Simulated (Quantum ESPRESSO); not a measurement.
# AlInSb2 (P-4m2) in Quantum ESPRESSO: equation of state

Aim: energy against volume of AlInSb2 in PBEsol, for its equilibrium volume and stiffness.

All numbers are computed with Quantum ESPRESSO 7.5; they aren't measurements. Logs are shortened: lines on timing, memory, paths and dates and some standing lists are left out, and cuts for length are marked.

**1. The structure**

Symmetry: P-4m2, No. 115, tetragonal system. Conventional cell: a = 4.506 Å, b = 4.506 Å, c = 6.349 Å, α = 90.00°, β = 90.00°, γ = 90.00°. Sb (site symmetry 2mm) is surrounded by 2 Al at 2.70 Å and 2 In at 2.82 Å. In (site symmetry -4m2) is surrounded by 4 Sb at 2.82 Å. Around Al (site symmetry -4m2) lie 4 Sb at 2.70 Å.

The cell comes from a database or a generator and needn't be the stable form of this composition.

**2. Single point, PBEsol, 30.30 Å³/atom**

File pw.in:

```
&CONTROL
  calculation = 'scf'
  prefix = 'pwscf'
  outdir = './tmp'
  pseudo_dir = './pseudo'
  tstress = .true.
  disk_io = 'nowf'
/
&SYSTEM
  ibrav = 0
  nat = 4
  ntyp = 3
  ecutwfc = 56
  ecutrho = 448
  nbnd = 32
  occupations = 'smearing'
  smearing = 'fd'
  degauss = 0.00367493
/
&ELECTRONS
  conv_thr = 8d-10
  electron_maxstep = 120
  mixing_beta = 0.5
/
ATOMIC_SPECIES
Sb   121.7600 sb_pbesol_v1.4.uspp.F.UPF
In   114.8180 in_pbesol_v1.4.uspp.F.UPF
Al    26.9815 al_pbesol_v1.uspp.F.UPF
CELL_PARAMETERS angstrom
   4.4141771666    0.0000000000    0.0000000000
   0.0000000000    4.4141771666    0.0000000000
   0.0000000000    0.0000000000    6.2192188077
ATOMIC_POSITIONS crystal
Sb     0.5000000000    0.0000000000    0.7666346300
Sb     0.0000000000    0.5000000000    0.2333653700
In     0.5000000000    0.5000000000    0.5000000000
Al     0.0000000000    0.0000000000    0.0000000000
K_POINTS automatic
6 6 4 0 0 0
```

Potentials or basis: GBRV 1.5 PBEsol.

The run is started by

```
$ OMP_NUM_THREADS=1 mpirun -n 2 pw.x -nk 2 -in pw.in > pw.out
```

pw.out:

```text
This program is part of the open-source Quantum ESPRESSO suite
     for quantum simulation of materials; please cite
[... 13 lines left out ...]
     --------------------
     sticks:   dense  smooth     PW     G-vecs:    dense   smooth      PW
     Sum        2477    1237    357               130899    46315    7315

     Using Slab Decomposition

     bravais-lattice index     =            0
     lattice parameter (alat)  =       8.3416  a.u.
     unit-cell volume          =     817.7715 (a.u.)^3
     number of atoms/cell      =            4
     number of atomic types    =            3
     number of electrons       =        46.00
     number of Kohn-Sham states=           32
     kinetic-energy cutoff     =      56.0000  Ry
     charge density cutoff     =     448.0000  Ry
     scf convergence threshold =      8.0E-10
     mixing beta               =       0.5000
     number of iterations used =            8  plain     mixing
     Exchange-correlation= SLA  PW   PSX  PSC
                           (   1   4  10   8   0   0   0)

     celldm(1)=   8.341586  celldm(2)=   0.000000  celldm(3)=   0.000000
     celldm(4)=   0.000000  celldm(5)=   0.000000  celldm(6)=   0.000000

     crystal axes: (cart. coord. in units of alat)
               a(1) = (   1.000000   0.000000   0.000000 )
               a(2) = (   0.000000   1.000000   0.000000 )
               a(3) = (   0.000000   0.000000   1.408919 )

     reciprocal axes: (cart. coord. in units 2 pi/alat)
               b(1) = (  1.000000  0.000000  0.000000 )
               b(2) = (  0.000000  1.000000  0.000000 )
               b(3) = (  0.000000  0.000000  0.709764 )

     PseudoPot. # 1 for Sb read from file:
     sb_pbesol_v1.4.uspp.F.UPF
     Pseudo is Ultrasoft + core correction, Zval = 15.0
     Generated by new atomic code, or converted to UPF format
     Using radial grid of  891 points,  6 beta functions with:
                l(1) =   0
                l(2) =   0
                l(3) =   1
                l(4) =   1
                l(5) =   2
                l(6) =   2
     Q(r) pseudized with  8 coefficients,  rinner =    1.350   1.350   1.350
                                                       1.350   1.350

     PseudoPot. # 2 for In read from file:
     in_pbesol_v1.4.uspp.F.UPF
     Pseudo is Ultrasoft + core correction, Zval = 13.0
     Generated by new atomic code, or converted to UPF format
     Using radial grid of  889 points,  6 beta functions with:
                l(1) =   0
                l(2) =   0
                l(3) =   1
                l(4) =   1
                l(5) =   2
                l(6) =   2
     Q(r) pseudized with  6 coefficients,  rinner =    1.400   1.400   1.400
                                                       1.400   1.400

     PseudoPot. # 3 for Al read from file:
     al_pbesol_v1.uspp.F.UPF
     Pseudo is Ultrasoft + core correction, Zval =  3.0
     Generated by new atomic code, or converted to UPF format
     Using radial grid of  893 points,  3 beta functions with:
                l(1) =   0
                l(2) =   1
                l(3) =   2
     Q(r) pseudized with  8 coefficients,  rinner =    0.900   0.900   0.900
                                                       0.900   0.900

     atomic species   valence    mass     pseudopotential
     Sb               15.00   121.76000     Sb( 1.00)
     In               13.00   114.81800     In( 1.00)
     Al                3.00    26.98150     Al( 1.00)

      8 Sym. Ops. (no inversion) found

   Cartesian axes

     site n.     atom                  positions (alat units)
         1        Sb     tau(   1) = (   0.5000000   0.0000000   1.0801262  )
         2        Sb     tau(   2) = (   0.0000000   0.5000000   0.3287929  )
         3        In     tau(   3) = (   0.5000000   0.5000000   0.7044596  )
         4        Al     tau(   4) = (   0.0000000   0.0000000   0.0000000  )

     number of k points=    30  Fermi-Dirac smearing, width (Ry)=  0.0037
                       cart. coord. in units 2pi/alat
        k(    1) = (   0.0000000   0.0000000   0.0000000), wk =   0.0138889
        k(    2) = (   0.0000000   0.0000000   0.1774410), wk =   0.0277778
        k(    3) = (   0.0000000   0.0000000  -0.3548820), wk =   0.0138889
        k(    4) = (   0.0000000   0.1666667   0.0000000), wk =   0.0555556
        k(    5) = (   0.0000000   0.1666667   0.1774410), wk =   0.1111111
        k(    6) = (   0.0000000   0.1666667  -0.3548820), wk =   0.0555556
[... 22 lines left out ...]
        k(   29) = (  -0.5000000  -0.5000000   0.1774410), wk =   0.0277778
        k(   30) = (  -0.5000000  -0.5000000  -0.3548820), wk =   0.0138889

     Dense  grid:   130899 G-vectors     FFT dimensions: (  60,  60,  80)

     Smooth grid:    46315 G-vectors     FFT dimensions: (  40,  40,  60)

     Initial potential from superposition of free atoms

     starting charge      42.4976, renormalised to      46.0000
     Starting wfcs are   31 randomized atomic wfcs +    1 random wfcs

     Self-consistent Calculation

     iteration #  1     ecut=    56.00 Ry     beta= 0.50
     Davidson diagonalization with overlap
     ethr =  1.00E-02,  avg # of iterations =  6.8

     total energy              =    -507.76824303 Ry
     estimated scf accuracy    <       4.82511677 Ry

     iteration #  2     ecut=    56.00 Ry     beta= 0.50
     Davidson diagonalization with overlap
     ethr =  1.00E-02,  avg # of iterations =  2.0
[... 50 lines left out ...]
     total energy              =    -509.07862410 Ry
     estimated scf accuracy    <          2.3E-09 Ry

     iteration # 10     ecut=    56.00 Ry     beta= 0.50
     Davidson diagonalization with overlap
     ethr =  4.91E-12,  avg # of iterations =  2.2

     End of self-consistent calculation

          k = 0.0000 0.0000 0.0000 (  5787 PWs)   bands (ev):

   -21.1572 -21.1572 -21.1532 -21.1505 -21.1378 -21.1378 -21.1276 -21.1260
   -21.1252 -21.1223  -7.2758  -7.1979  -7.1979  -7.1390  -7.1231  -3.7355
    -1.6094   1.3766   4.8318   4.8318   7.0722   7.2795   7.2795   8.0612
     8.5197   8.5600  10.3045  10.3045  10.3395  13.2620  15.0498  15.6105

          k = 0.0000 0.0000 0.1774 (  5760 PWs)   bands (ev):

   -21.1571 -21.1571 -21.1528 -21.1508 -21.1379 -21.1379 -21.1274 -21.1262
   -21.1249 -21.1227  -7.2770  -7.1982  -7.1982  -7.1381  -7.1230  -3.5343
    -2.1365   2.1590   5.0438   5.0438   5.6204   6.6951   6.6951   8.3250
     8.9129   9.6784   9.8818  11.1570  11.1570  13.6780  14.3490  14.6087
[... 57 lines left out ...]
          k = 0.0000-0.5000 0.1774 (  5788 PWs)   bands (ev):

   -21.1579 -21.1569 -21.1502 -21.1487 -21.1392 -21.1385 -21.1263 -21.1244
   -21.1243 -21.1240  -7.2639  -7.2263  -7.1953  -7.1340  -7.1283  -2.3722
    -2.2584   1.7520   2.0423   5.1587   5.2902   5.9010   6.4470   8.9841
     9.1777  10.8493  11.1582  11.3247  11.3609  13.6627  14.0780  14.9474

          k = 0.0000-0.5000-0.3549 (  5808 PWs)   bands (ev):

   -21.1579 -21.1569 -21.1502 -21.1489 -21.1391 -21.1387 -21.1263 -21.1244
   -21.1241 -21.1240  -7.2654  -7.2265  -7.1955  -7.1340  -7.1275  -2.3203
    -2.2039   1.3848   1.6892   5.9204   6.2124   6.3101   6.5067   8.0348
     8.3311  10.7195  10.9155  11.0528  11.3986  13.2560  13.5987  16.1327

          k = 0.1667 0.1667 0.0000 (  5776 PWs)   bands (ev):

   -21.1582 -21.1565 -21.1516 -21.1495 -21.1394 -21.1372 -21.1266 -21.1257
   -21.1250 -21.1230  -7.2646  -7.2141  -7.1973  -7.1351  -7.1287  -3.3819
    -1.5838   1.5041   4.2258   4.4057   5.0509   6.3392   6.4100   9.3038
     9.7801  10.0548  10.0974  11.6555  11.8054  13.1154  13.1862  13.6480
[... 43 lines left out ...]
          k = 0.1667-0.5000 0.1774 (  5792 PWs)   bands (ev):

   -21.1588 -21.1562 -21.1493 -21.1483 -21.1407 -21.1372 -21.1259 -21.1249
   -21.1244 -21.1237  -7.2622  -7.2318  -7.1894  -7.1375  -7.1278  -2.2197
    -2.1264   1.7746   2.0419   4.7647   4.7948   5.5682   5.8585   9.1335
     9.4808  10.7316  11.2874  12.1240  12.4692  12.5581  12.7963  15.3730

          k = 0.1667-0.5000-0.3549 (  5784 PWs)   bands (ev):

   -21.1581 -21.1569 -21.1493 -21.1483 -21.1401 -21.1379 -21.1257 -21.1248
   -21.1244 -21.1238  -7.2636  -7.2322  -7.1896  -7.1374  -7.1271  -2.1714
    -2.0771   1.4773   1.7591   4.8890   5.1938   5.9283   5.9744   9.1713
     9.4486  10.5847  10.7346  11.3577  12.1734  13.9718  14.1683  14.8950

          k = 0.3333 0.3333 0.0000 (  5792 PWs)   bands (ev):

   -21.1601 -21.1551 -21.1485 -21.1477 -21.1424 -21.1358 -21.1259 -21.1256
   -21.1237 -21.1236  -7.2556  -7.2431  -7.1794  -7.1413  -7.1287  -2.4284
    -1.5926   1.4974   2.6506   4.3174   4.4304   5.2994   5.3568   8.4748
     9.2161   9.9396  10.3982  12.8199  13.3280  14.0522  14.2807  14.7794
[... 22 lines left out ...]
          k = 0.3333-0.5000 0.1774 (  5796 PWs)   bands (ev):

   -21.1598 -21.1556 -21.1477 -21.1473 -21.1423 -21.1362 -21.1257 -21.1256
   -21.1238 -21.1233  -7.2589  -7.2483  -7.1724  -7.1444  -7.1265  -1.8476
    -1.8080   1.6285   1.8109   4.2069   4.2211   5.1751   5.2553   8.7434
     9.0929  10.5300  10.8202  13.0227  13.0898  13.5879  14.4181  15.6937

          k = 0.3333-0.5000-0.3549 (  5796 PWs)   bands (ev):

   -21.1585 -21.1569 -21.1476 -21.1473 -21.1412 -21.1373 -21.1253 -21.1253
   -21.1241 -21.1236  -7.2600  -7.2490  -7.1725  -7.1442  -7.1260  -1.8123
    -1.7738   1.5861   1.7594   4.0176   4.0498   5.0694   5.1329  10.2371
    10.5085  10.8034  10.8794  12.5501  12.7709  13.2472  13.3164  13.6755

          k =-0.5000-0.5000 0.0000 (  5788 PWs)   bands (ev):

   -21.1611 -21.1544 -21.1469 -21.1469 -21.1438 -21.1350 -21.1261 -21.1261
   -21.1229 -21.1229  -7.2564  -7.2564  -7.1634  -7.1480  -7.1259  -1.6264
    -1.6264   1.2808   1.4706   4.7969   4.9218   4.9218   5.0358   8.0916
     8.4044   8.4044   9.0396  15.3699  15.9509  15.9509  16.2822  17.2452

          k =-0.5000-0.5000 0.1774 (  5792 PWs)   bands (ev):

   -21.1603 -21.1553 -21.1468 -21.1468 -21.1429 -21.1359 -21.1259 -21.1259
   -21.1232 -21.1232  -7.2573  -7.2573  -7.1634  -7.1478  -7.1254  -1.6051
    -1.6051   1.3870   1.5340   4.4559   4.4966   4.6034   4.6034   9.2452
     9.3471   9.3471   9.8782  14.1280  14.1280  14.3865  14.4068  15.6493

          k =-0.5000-0.5000-0.3549 (  5792 PWs)   bands (ev):

   -21.1587 -21.1569 -21.1468 -21.1468 -21.1417 -21.1371 -21.1256 -21.1256
   -21.1235 -21.1235  -7.2581  -7.2581  -7.1635  -7.1476  -7.1250  -1.5835
    -1.5835   1.5137   1.6043   3.9971   4.2297   4.3491   4.3491  11.2327
    11.2327  11.2388  11.5128  11.7428  11.7428  12.0050  12.2695  15.6451

     the Fermi energy is     7.6534 ev

!    total energy              =    -509.07862410 Ry
     estimated scf accuracy    <          1.2E-10 Ry
     smearing contrib. (-TS)   =      -0.00000129 Ry
     internal energy E=F+TS    =    -509.07862280 Ry

     The total energy is F=E-TS. E is the sum of the following terms:
     one-electron contribution =    -269.66759901 Ry
     hartree contribution      =     160.14122745 Ry
     xc contribution           =    -128.85127984 Ry
     ewald contribution        =    -270.70097140 Ry

     convergence has been achieved in  10 iterations

     Computing stress (Cartesian axis) and pressure

          total   stress  (Ry/bohr**3)                   (kbar)     P=       23.83
   0.00016221   0.00000000   0.00000000           23.86        0.00        0.00
   0.00000000   0.00016221   0.00000000            0.00       23.86        0.00
   0.00000000   0.00000000   0.00016159            0.00        0.00       23.77

=------------------------------------------------------------------------------=
   JOB DONE.
=------------------------------------------------------------------------------=
```

Wall time 69 s (2 MPI ranks of Intel Xeon Platinum 8259CL at 2.50GHz (Skylake/Cascade Lake), shared host); peak memory 0.7 GiB.

What came out:

| Item | Value |
| --- | --- |
| Free energy | -6926.3675 eV |
| Pressure | 2.4 GPa |
| Band gap on the k mesh | 0.76 eV, indirect (least direct gap 0.78 eV) |

Caveat: spin-orbit coupling is left out, which moves the levels of the heavy elements.

**3. Single point, PBEsol, 30.94 Å³/atom**

pw.in, as its differences from that of step 2:

```diff
@@ -29,5 +29,5 @@
 CELL_PARAMETERS angstrom
-   4.4141771666    0.0000000000    0.0000000000
-   0.0000000000    4.4141771666    0.0000000000
-   0.0000000000    0.0000000000    6.2192188077
+   4.4452639455    0.0000000000    0.0000000000
+   0.0000000000    4.4452639455    0.0000000000
+   0.0000000000    0.0000000000    6.2630175663
 ATOMIC_POSITIONS crystal
```

Potentials or basis: GBRV 1.5 PBEsol.

The run is started by

```
$ OMP_NUM_THREADS=1 mpirun -n 2 pw.x -nk 2 -in pw.in > pw.out
```

It took 85 s on 2 MPI ranks of Intel Xeon Platinum 8259CL at 2.50GHz (Skylake/Cascade Lake), shared host; peak memory 0.72 GiB.

It converged, with:

```yaml
Free_energy: -6926.3969 eV
Pressure: 1.2 GPa
Band_gap_on_the_k_mesh: 0.64 eV, direct
```

Caveat: spin-orbit coupling is left out, which moves the levels of the heavy elements.

**4. Single point, PBEsol, 31.58 Å³/atom**

pw.in, as its differences from that of step 3:

```diff
@@ -29,5 +29,5 @@
 CELL_PARAMETERS angstrom
-   4.4452639455    0.0000000000    0.0000000000
-   0.0000000000    4.4452639455    0.0000000000
-   0.0000000000    0.0000000000    6.2630175663
+   4.4759219070    0.0000000000    0.0000000000
+   0.0000000000    4.4759219070    0.0000000000
+   0.0000000000    0.0000000000    6.3062121558
 ATOMIC_POSITIONS crystal
```

The run is started by

```
$ OMP_NUM_THREADS=1 mpirun -n 2 pw.x -nk 2 -in pw.in > pw.out
```

Wall time 1.9 min (2 MPI ranks of Intel Xeon Platinum 8259CL at 2.50GHz (Skylake/Cascade Lake), shared host); peak memory 0.72 GiB.

The run converged. Its results:

* Free energy: -6926.4080 eV
* Pressure: 0.1 GPa
* Band gap on the k mesh: 0.51 eV, direct

Caveat: spin-orbit coupling is left out, which moves the levels of the heavy elements.

**5. Single point, PBEsol, 32.23 Å³/atom**

pw.in, as its differences from that of step 4:

```diff
@@ -29,5 +29,5 @@
 CELL_PARAMETERS angstrom
-   4.4759219070    0.0000000000    0.0000000000
-   0.0000000000    4.4759219070    0.0000000000
-   0.0000000000    0.0000000000    6.3062121558
+   4.5061655400    0.0000000000    0.0000000000
+   0.0000000000    4.5061655400    0.0000000000
+   0.0000000000    0.0000000000    6.3488229900
 ATOMIC_POSITIONS crystal
```

The run is started by

```
$ OMP_NUM_THREADS=1 mpirun -n 2 pw.x -nk 2 -in pw.in > pw.out
```

Wall time 1.7 min (2 MPI ranks of Intel Xeon Platinum 8259CL at 2.50GHz (Skylake/Cascade Lake), shared host); peak memory 0.74 GiB.

It converged, with:

| Quantity | Value |
| --- | --- |
| Free energy | -6926.4031 eV |
| Pressure | -0.8 GPa |
| Band gap on the k mesh | 0.38 eV, direct |

Caveat: spin-orbit coupling is left out, which moves the levels of the heavy elements.

**6. Single point, PBEsol, 32.87 Å³/atom**

pw.in, as its differences from that of step 5:

```diff
@@ -29,5 +29,5 @@
 CELL_PARAMETERS angstrom
-   4.5061655400    0.0000000000    0.0000000000
-   0.0000000000    4.5061655400    0.0000000000
-   0.0000000000    0.0000000000    6.3488229900
+   4.5360085656    0.0000000000    0.0000000000
+   0.0000000000    4.5360085656    0.0000000000
+   0.0000000000    0.0000000000    6.3908694007
 ATOMIC_POSITIONS crystal
```

Potentials or basis: GBRV 1.5 PBEsol.

The run is started by

```
$ OMP_NUM_THREADS=1 mpirun -n 2 pw.x -nk 2 -in pw.in > pw.out
```

It took 1.8 min on 2 MPI ranks of Intel Xeon Platinum 8259CL at 2.50GHz (Skylake/Cascade Lake), shared host; peak memory 0.74 GiB.

It converged, with:

* Free energy: -6926.3838 eV
* Pressure: -1.7 GPa
* Band gap on the k mesh: 0.25 eV, direct

Caveat: spin-orbit coupling is left out, which moves the levels of the heavy elements.

**7. Single point, PBEsol, 33.52 Å³/atom**

pw.in, as its differences from that of step 6:

```diff
@@ -29,5 +29,5 @@
 CELL_PARAMETERS angstrom
-   4.5360085656    0.0000000000    0.0000000000
-   0.0000000000    4.5360085656    0.0000000000
-   0.0000000000    0.0000000000    6.3908694007
+   4.5654639920    0.0000000000    0.0000000000
+   0.0000000000    4.5654639920    0.0000000000
+   0.0000000000    0.0000000000    6.4323697155
 ATOMIC_POSITIONS crystal
```

The run is started by

```
$ OMP_NUM_THREADS=1 mpirun -n 2 pw.x -nk 2 -in pw.in > pw.out
```

It took 90 s on 2 MPI ranks of Intel Xeon Platinum 8259CL at 2.50GHz (Skylake/Cascade Lake), shared host; peak memory 0.78 GiB.

Results (log left out):

```yaml
Free_energy: -6926.3519 eV
Pressure: -2.4 GPa
Band_gap_on_the_k_mesh: 0.13 eV, direct
```

Caveat: spin-orbit coupling is left out, which moves the levels of the heavy elements.

**8. Single point, PBEsol, 34.16 Å³/atom**

pw.in, as its differences from that of step 7:

```diff
@@ -29,5 +29,5 @@
 CELL_PARAMETERS angstrom
-   4.5654639920    0.0000000000    0.0000000000
-   0.0000000000    4.5654639920    0.0000000000
-   0.0000000000    0.0000000000    6.4323697155
+   4.5945441645    0.0000000000    0.0000000000
+   0.0000000000    4.5945441645    0.0000000000
+   0.0000000000    0.0000000000    6.4733413279
 ATOMIC_POSITIONS crystal
```

The run is started by

```
$ OMP_NUM_THREADS=1 mpirun -n 2 pw.x -nk 2 -in pw.in > pw.out
```

It took 90 s on 2 MPI ranks of Intel Xeon Platinum 8259CL at 2.50GHz (Skylake/Cascade Lake), shared host; peak memory 0.78 GiB.

Results (log left out):

```yaml
Free_energy: -6926.3091 eV
Pressure: -3.0 GPa
Band_gap_on_the_k_mesh: none (metal or under the smearing width)
```

**9. Equation of state, PBEsol**

Potentials or basis: GBRV 1.5 PBEsol.

No new run: the results of the series are fitted here.

What came out:

| Property | Result |
| --- | --- |
| Equilibrium volume | 31.69 Å³/atom |
| Bulk modulus at fixed shape and positions | 48 GPa |
| Pressure derivative of the bulk modulus | 5.1 |

Energy against volume, from the lowest point:
| volume (Å³/atom) | energy (meV/atom) |
| --- | --- |
| 30.295 | 10.12 |
| 30.940 | 2.79 |
| 31.584 | 0.00 |
| 32.229 | 1.24 |
| 32.874 | 6.07 |
| 33.518 | 14.03 |
| 34.163 | 24.74 |

Caveat: the cell was scaled at fixed shape and fractional positions, which overstates the stiffness of a crystal with free parameters, most of all of layers and chains. The run has no spin-orbit coupling, so splittings on Sb are missing.
